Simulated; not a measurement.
Molecular dynamics of Li12Bi4H3C

input.yaml

```yaml
accuracy: low
crystal:
  lattice:
    - [6.690992, 0.0, 0.0]
    - [0.0, 6.690992, 0.0]
    - [0.0, 0.0, 19.018244]
  atoms:
    - { symbol: Li, position: [0.25, 0.75, 0.140536] }
    - { symbol: Li, position: [0.0, 0.0, 0.2284909] }
    - { symbol: Li, position: [0.75, 0.75, 0.140536] }
    - { symbol: Bi, position: [0.0, 0.0, 0.0525811] }
    - { symbol: Li, position: [0.75, 0.25, 0.140536] }
    - { symbol: Li, position: [0.5, 0.5, 0.2284909] }
    - { symbol: Li, position: [0.25, 0.25, 0.140536] }
    - { symbol: Bi, position: [0.5, 0.5, 0.0525811] }
    - { symbol: Li, position: [0.25, 0.25, 0.3164458] }
    - { symbol: Li, position: [0.0, 0.5, 0.0525811] }
    - { symbol: Li, position: [0.75, 0.25, 0.3164458] }
    - { symbol: Bi, position: [0.0, 0.5, 0.2284909] }
    - { symbol: Li, position: [0.75, 0.75, 0.3164458] }
    - { symbol: Li, position: [0.5, 0.0, 0.0525811] }
    - { symbol: Li, position: [0.25, 0.75, 0.3164458] }
    - { symbol: Bi, position: [0.5, 0.0, 0.2284909] }
    - { symbol: C, position: [0.2429839, 0.7302785, 0.5492794] }
    - { symbol: H, position: [0.3591639, 0.8312695, 0.5682086] }
    - { symbol: H, position: [0.0970657, 0.7796814, 0.5682086] }
    - { symbol: H, position: [0.2715939, 0.5789041, 0.5682086] }
basis:
  ecutwfc: 420.0
kpoints:
  mp_grid: { grid: [2, 2, 1] }
hamiltonian:
  xc: pbe
scf:
  occupations: { method: fermi_dirac, width: 0.1 }
  lower_state_search: "off"
md:
  timestep: 0.5
  n_steps: 440
  ensemble: nve
  initial_velocities: zero
  seed: 216096
  initial_site_velocities:
    - { site: 16, velocity: [0.010299, 0.0, -0.012273] }
    - { site: 17, velocity: [0.010299, 0.0, -0.012273] }
    - { site: 18, velocity: [0.010299, 0.0, -0.012273] }
    - { site: 19, velocity: [0.010299, 0.0, -0.012273] }
  constraints: [{ sites: [3, 7, 9, 13] }]
```

Command:

```bash
$ dft run input.yaml --threads 2 --pin off --max-ram 5120MiB --backend cpu --events-out ev --progress --plain --runs-dir out
```

It starts from an unrelaxed structure (largest force component 0.99 eV/Å).

Output, in part (step lines):

```
md step     0: t =     0.00 fs  T =    96.7 K  F+E_penalty+E_count = -52343.85508902 eV  E_kin = 0.200001 eV  conserved = -52343.65508850 eV  (15 SCF iters)
md step     1: t =     0.50 fs  T =    98.3 K  F+E_penalty+E_count = -52343.85829049 eV  E_kin = 0.203197 eV  conserved = -52343.65509329 eV  (8 SCF iters)
md step     2: t =     1.00 fs  T =   100.9 K  F+E_penalty+E_count = -52343.86379925 eV  E_kin = 0.208693 eV  conserved = -52343.65510599 eV  (8 SCF iters)
md step     3: t =     1.50 fs  T =   104.6 K  F+E_penalty+E_count = -52343.87141560 eV  E_kin = 0.216291 eV  conserved = -52343.65512432 eV  (9 SCF iters)
md step     4: t =     2.00 fs  T =   109.1 K  F+E_penalty+E_count = -52343.88085028 eV  E_kin = 0.225705 eV  conserved = -52343.65514549 eV  (9 SCF iters)
md step     5: t =     2.50 fs  T =   114.4 K  F+E_penalty+E_count = -52343.89176957 eV  E_kin = 0.236603 eV  conserved = -52343.65516656 eV  (4 SCF iters)
md step     6: t =     3.00 fs  T =   120.2 K  F+E_penalty+E_count = -52343.90384050 eV  E_kin = 0.248655 eV  conserved = -52343.65518538 eV  (3 SCF iters)
md step     7: t =     3.50 fs  T =   126.5 K  F+E_penalty+E_count = -52343.91676528 eV  E_kin = 0.261565 eV  conserved = -52343.65520076 eV  (4 SCF iters)
[... lines left out ...]
md step   439: t =   219.50 fs  T =   788.9 K  F+E_penalty+E_count = -52345.28691636 eV  E_kin = 1.631566 eV  conserved = -52343.65535045 eV  (3 SCF iters)
md step   440: t =   220.00 fs  T =   790.9 K  F+E_penalty+E_count = -52345.29111902 eV  E_kin = 1.635714 eV  conserved = -52343.65540486 eV  (7 SCF iters)
```

The steps, from the saved trajectory:

```
time (fs)  T (K)  potential energy less start (eV)  conserved less start (meV/atom)
      0.0     97                             0.000                             0.00
      7.0    174                            -0.160                            -0.01
     14.0    223                            -0.262                            -0.01
     21.0    230                            -0.276                            -0.01
     28.0    250                            -0.316                             0.00
     35.0    317                            -0.455                            -0.01
     42.0    383                            -0.592                            -0.01
     49.0    386                            -0.599                            -0.01
     56.0    400                            -0.627                             0.00
     63.0    558                            -0.954                            -0.01
     70.0    639                            -1.121                            -0.01
     77.0    737                            -1.324                            -0.01
     84.0    831                            -1.519                            -0.03
     91.0    623                            -1.089                             0.01
     98.0    958                            -1.782                            -0.04
    105.0   1067                            -2.007                            -0.02
    112.0    992                            -1.851                            -0.01
    119.0    938                            -1.740                            -0.04
    126.0    475                            -0.781                             0.02
    133.0    714                            -1.278                            -0.04
    140.0    914                            -1.692                            -0.03
    147.0    928                            -1.720                            -0.01
    154.0    876                            -1.612                             0.00
    161.0   1023                            -1.916                            -0.02
    168.0   1149                            -2.177                            -0.02
    175.0   1142                            -2.162                            -0.03
    182.0    945                            -1.755                            -0.01
    189.0    868                            -1.594                            -0.01
    196.0    917                            -1.697                            -0.03
    203.0    845                            -1.548                            -0.01
    210.0    851                            -1.560                            -0.02
    217.0    789                            -1.431                            -0.01
```

All steps were run. The conserved energy stayed within 0.048 meV per atom of its start (net change -0.016 meV per atom), so the integration is sound. A run of 0.22 ps of so small a system gives no equilibrium averages. Limits of this set-up: coarse k mesh, thin slab, slab without dipole correction, odd electron count without spin, low accuracy level.

Mean squared displacements from the first frame to the last: Li 0.32 Å², Bi 0.10 Å², C 13.38 Å², H 17.76 Å².

Last frame:

```xyz
20
Lattice="6.6910 0.0000 0.0000 0.0000 6.6910 0.0000 0.0000 0.0000 19.0182" Properties=species:S:1:pos:R:3
Li 1.584 5.103 3.215
Li -0.060 0.519 4.174
Li 5.067 5.130 2.849
Bi 0.000 0.000 1.000
Li 5.039 1.620 2.414
Li 3.451 3.364 4.017
Li 1.727 1.732 2.665
Bi 3.345 3.345 1.000
Li 1.742 1.650 6.123
Li 0.000 3.345 1.000
Li 4.926 1.935 5.965
Bi 0.033 3.278 4.779
Li 5.515 5.386 6.260
Li 3.345 0.000 1.000
Li 2.308 4.397 7.301
Bi 3.345 0.176 4.741
C 3.145 2.540 8.087
H 4.268 2.647 8.153
H 3.083 2.293 9.186
H 3.049 1.511 7.630
```

The run took 18 min on 2 CPU threads of a shared host.
